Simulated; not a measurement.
# AlH6NSSi: single points with varied inputs, part 2 of 2

Gaussian basis; the settings change from run to run. Earlier steps stand in the parts before.

## Step 9: CCSD/STO-3G

Options: charge +1, multiplicity 2, coordinates scaled by 0.92, density fitting with def2-universal-jkfit, the search for lower states set to full.

Input file in.yaml:

```yaml
crystal:
  periodic: [false, false, false]
  atoms:
    - {symbol: N, position_ang: [-0.642679, 1.434934, 0.307578]}
    - {symbol: Si, position_ang: [-1.126730, 0.028848, -0.204234]}
    - {symbol: S, position_ang: [0.110715, -0.984734, -1.381315]}
    - {symbol: Al, position_ang: [1.626347, -1.171155, -0.092913]}
    - {symbol: H, position_ang: [-0.056303, 1.485464, 1.023641]}
    - {symbol: H, position_ang: [-0.516288, 2.137057, -0.283887]}
    - {symbol: H, position_ang: [-1.392879, -0.721540, 0.902458]}
    - {symbol: H, position_ang: [-2.235568, 0.205231, -0.977047]}
    - {symbol: H, position_ang: [2.828486, -1.855924, -0.535788]}
    - {symbol: H, position_ang: [1.481443, -0.605468, 1.244265]}
basis:
  gaussian: {orbitals: STO-3G, fitting: {mean_field: def2-universal-jkfit}}
total_charge: 1
magnetization: {spin_polarized: true, initial_magnetization: 1}
hamiltonian: {xc: {name: HF}}
correlation: {method: ccsd}
scf: {lower_state_search: full}
```

On the command line:

```
$ dft run in.yaml --threads 2 --pin off --events-out ev --progress --plain --max-ram 4352MiB
```

What it wrote:

```text
Functional definition: HF
  name "HF"
  cite "Fock, Z. Phys. 61, 126 (1930) doi:10.1007/BF01340294"
  parent pbe
  exchange = exact_x
  correlation = 0
569 factors; integrals over basis functions are off by at most 8.7e-3 eV
mean field evaluation 1: about -26521.1212 eV, gradient 1.9e1 eV
mean field evaluation 2: about -26524.4569 eV, gradient 9.4e0 eV
mean field evaluation 4: about -26525.8870 eV, gradient 2.7e0 eV
mean field evaluation 8: about -26526.5841 eV, gradient 6.9e-1 eV
mean field evaluation 16: about -26524.4228 eV, gradient 9.4e0 eV
mean field evaluation 32: about -26526.6806 eV, gradient 5.8e-4 eV
mean field evaluation 64: about -26494.7327 eV, gradient 3.5e1 eV
mean field evaluation 96: about -26525.6318 eV, gradient 1.8e0 eV
mean field evaluation 128: about -26525.9045 eV, gradient 2.7e-1 eV
mean field evaluation 160: about -26525.8823 eV, gradient 2.4e-1 eV
mean field -26526.68064063 eV, -974.8375331131 hartree, gradient 1.4e-6 eV, S^2 0.753172; 9 other end points of the search recorded, 0 dependent functions left out
16 core orbitals not correlated: weight in the atoms' cores, before any rotation towards them, 0.999 or more for the frozen orbitals, at most 0.000 for the correlated occupied ones
reference -26526.68064063 eV, -974.8375331131 hartree; 12, 11 occupied and 10, 11 virtual orbitals, 569 factors
second order -3.00158962 eV of doubles, -0.00000000 eV of singles
cycle   1  -3.66427082 eV  change   -6.6e-1 eV  update   7.2e-2
cycle   2  -3.99315384 eV  change   -3.3e-1 eV  update   2.7e-2
cycle   3  -4.02414873 eV  change   -3.1e-2 eV  update   1.4e-2
cycle   4  -4.02754204 eV  change   -3.4e-3 eV  update   1.0e-2
cycle   5  -4.02894303 eV  change   -1.4e-3 eV  update   8.6e-3
cycle   6  -4.03474498 eV  change   -5.8e-3 eV  update   7.5e-3
cycle   7  -4.03946659 eV  change   -4.7e-3 eV  update   6.2e-3
cycle   8  -4.04339247 eV  change   -3.9e-3 eV  update   4.7e-3
cycle   9  -4.04613264 eV  change   -2.7e-3 eV  update   3.8e-3
cycle  10  -4.04795104 eV  change   -1.8e-3 eV  update   3.1e-3
cycle  11  -4.05048770 eV  change   -2.5e-3 eV  update   2.3e-3
cycle  12  -4.05166030 eV  change   -1.2e-3 eV  update   1.2e-3
cycle  13  -4.05220736 eV  change   -5.5e-4 eV  update   6.5e-4
cycle  14  -4.05200846 eV  change    2.0e-4 eV  update   3.3e-4
cycle  15  -4.05203726 eV  change   -2.9e-5 eV  update   1.8e-4
cycle  16  -4.05206816 eV  change   -3.1e-5 eV  update   9.2e-5
cycle  17  -4.05202919 eV  change    3.9e-5 eV  update   5.2e-5
cycle  18  -4.05201646 eV  change    1.3e-5 eV  update   2.9e-5
cycle  19  -4.05200485 eV  change    1.2e-5 eV  update   1.1e-5
Total energy: -26530.73264548 eV, -974.9864415449 hartree
```

It took 3.6 s on 2 threads of Arm Neoverse V1, shared host.

⟨S²⟩ 0.753, T1 0.040.

## Step 10: SVWN5/ANO-RCC-VTZP

Options: high accuracy.

Input file in.yaml:

```yaml
crystal:
  periodic: [false, false, false]
  atoms:
    - {symbol: N, position_ang: [-0.698564, 1.559711, 0.334324]}
    - {symbol: Si, position_ang: [-1.224706, 0.031357, -0.221994]}
    - {symbol: S, position_ang: [0.120342, -1.070363, -1.501429]}
    - {symbol: Al, position_ang: [1.767768, -1.272995, -0.100992]}
    - {symbol: H, position_ang: [-0.061199, 1.614635, 1.112654]}
    - {symbol: H, position_ang: [-0.561183, 2.322888, -0.308573]}
    - {symbol: H, position_ang: [-1.513999, -0.784282, 0.980933]}
    - {symbol: H, position_ang: [-2.429965, 0.223077, -1.062007]}
    - {symbol: H, position_ang: [3.074442, -2.017309, -0.582378]}
    - {symbol: H, position_ang: [1.610264, -0.658118, 1.352462]}
basis:
  gaussian: {orbitals: ANO-RCC-VTZP}
hamiltonian: {xc: {name: SVWN5}}
accuracy: high
```

Launched as before.

What it wrote:

```text
Functional definition: SVWN5
  name "SVWN5"
  cite "Dirac, Proc. Camb. Phil. Soc. 26, 376 (1930) doi:10.1017/S0305004100016108"
  cite "Slater, Phys. Rev. 81, 385 (1951) doi:10.1103/PhysRev.81.385"
  cite "Vosko, Wilk & Nusair, Can. J. Phys. 58, 1200 (1980) doi:10.1139/p80-159"
  exchange = slater_x
  correlation = vwn5_c
4086 factors; integrals over basis functions are off by at most 3.6e-9 eV
mean field evaluation 1: about -26838.4075 eV, gradient 7.5e1 eV
mean field evaluation 2: about -26766.6315 eV, gradient 1.4e2 eV
mean field evaluation 4: about -26848.5538 eV, gradient 2.0e1 eV
mean field evaluation 8: about -26849.5860 eV, gradient 9.8e-1 eV
mean field evaluation 16: about -26849.5908 eV, gradient 2.6e-4 eV
mean field -26849.59077274 eV, -986.7042615921 hartree, gradient 1.8e-8 eV, S^2 0.000000; 0 other end points of the search recorded, 0 dependent functions left out
reference -26849.59077979 eV, -986.7042618509 hartree; 28, 28 occupied and 188, 188 virtual orbitals, 4086 factors
Total energy: -26849.59077979 eV, -986.7042618509 hartree
Relativity: scalar
```

It took 1.9 min on 2 threads of Arm Neoverse V1, shared host; peak memory 1.4 GiB.

## Step 11: All runs side by side

```
             level  charge  multiplicity  geometry  functions  energy (eV)     time
      BHLYP/6-31G*       0             1   relaxed         84   -26897.490    1.7 s
     MP2/def2-SVPD       0             3    scaled        143   -26840.534     14 s
revPBE0/def2-mTZVP       0             1   relaxed        103   -26895.818    4.1 s
wB97X-V/def2-TZVPP       0             1   relaxed        241   -26897.218  1.9 min
   r2SCAN0/cc-pVDZ       0             1   relaxed         98   -26948.689    5.5 s
wPBEh/x2c-TZVPPall       0             1   relaxed        241   -26949.976    6.5 s
      BHLYP/6-31G*       0             1   relaxed         84   -26897.892    2.4 s
       CCSD/STO-3G       1             2    scaled         38   -26530.733    3.6 s
SVWN5/ANO-RCC-VTZP       0             1   relaxed        216   -26849.591  1.9 min
```

## Step 12: What came out

This closing draws on all 2 parts.

```
                                         quantity                        value
                                             runs                            9
                                         quickest          BHLYP/6-31G*, 1.7 s
                                          slowest  wB97X-V/def2-TZVPP, 1.9 min
spread of total energies, same state and geometry                     100.4 eV
                  dipole, same state and geometry               1.74 to 2.23 D
```

What this shows: Run time spans a factor of 67, from BHLYP/6-31G* to wB97X-V/def2-TZVPP. The jobs differ in tasks and options as well as level. Total energies at one charge and spin differ by 100 eV between levels, so only differences within one level mean anything. Some of these runs are scalar-relativistic and others not, which shifts the totals of all-electron atoms past neon by eV; core potentials, where a basis has them, take the core out of the total altogether. At the PBE0-D4/def2-TZVP geometry and in the same state, runs without warnings or point charges leave forces up to 0.43 eV/Å (BHLYP/6-31G*). At that geometry and state the dipole changes by 28 % between the lowest and highest value.
